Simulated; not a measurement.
Runs of the program on MgSi. The structure is tetragonal, space group P4/mmm (No. 123). The conventional cell has a = 2.908 Å, b = 2.908 Å, c = 4.103 Å, α = 90.00°, β = 90.00°, γ = 90.00°. Si (site symmetry 4/mmm) is surrounded by 8 Mg at 2.90 Å and 4 Si at 2.91 Å. Mg (site symmetry 4/mmm) is surrounded by 8 Si at 2.90 Å and 4 Mg at 2.91 Å. The cell comes from a database or a generator and needn't be the stable form of this composition.

| task | level | potentials or basis | k mesh | cutoff (eV) | smearing | basis error allowed | mesh quality | gap on the mesh (eV) | pressure (GPa) |
| --- | --- | --- | --- | --- | --- | --- | --- | --- | --- |
| phonons | PBEsol | all-electron PAW datasets made for the crystal | 9 × 9 × 7 | 160 | fermi-dirac 0.05 eV | - | not flagged | none | - |
| elastic constants | PBE | all-electron LAPW, scalar-relativistic | 7 × 7 × 5 | 136 | fermi-dirac 0.05 eV | 0.002 eV/atom | coarse | none | -0.7 |
| single point | PBE | all-electron LAPW, scalar-relativistic | 5 × 5 × 4 | 125 | fermi-dirac 0.04 eV | 0.002 eV/atom | coarse | none | (a) |
| phonons | PBE | all-electron LAPW, scalar-relativistic | 9 × 9 × 7 | 136 | fermi-dirac 0.05 eV | 0.002 eV/atom | not flagged | none | - |

Alike in all rows: no spin polarisation; cell as given.

Question: Fill in the values left out.

Answer: (a) 0.5.

Caveats: some runs use coarse meshes; a metal's response needs a denser mesh (some runs); the k mesh is thin for a metal, which can move the energy by tens of meV per atom (some runs); elastic constants of metals need much finer meshes, so these are rough (some runs).

A gap of «none» marks a metal or a gap under the smearing width.

The runs don't all hold the same shells in valence.

Wall-clock times: PBE single point (2 atoms), 1.4 s; PBEsol phonon run, 8.5 s; PBE elastic-constant run (2 atoms), 19 s; PBE phonon run, 21 s. They ran on one thread of Arm Neoverse V2. Launch command: `dft run input.yaml --threads 1 --pin off --max-ram 3072MiB --backend cpu --events-out ev --progress --plain --runs-dir out`. Each time covers all that its run computed. The hosts were shared, and the program was a development build.
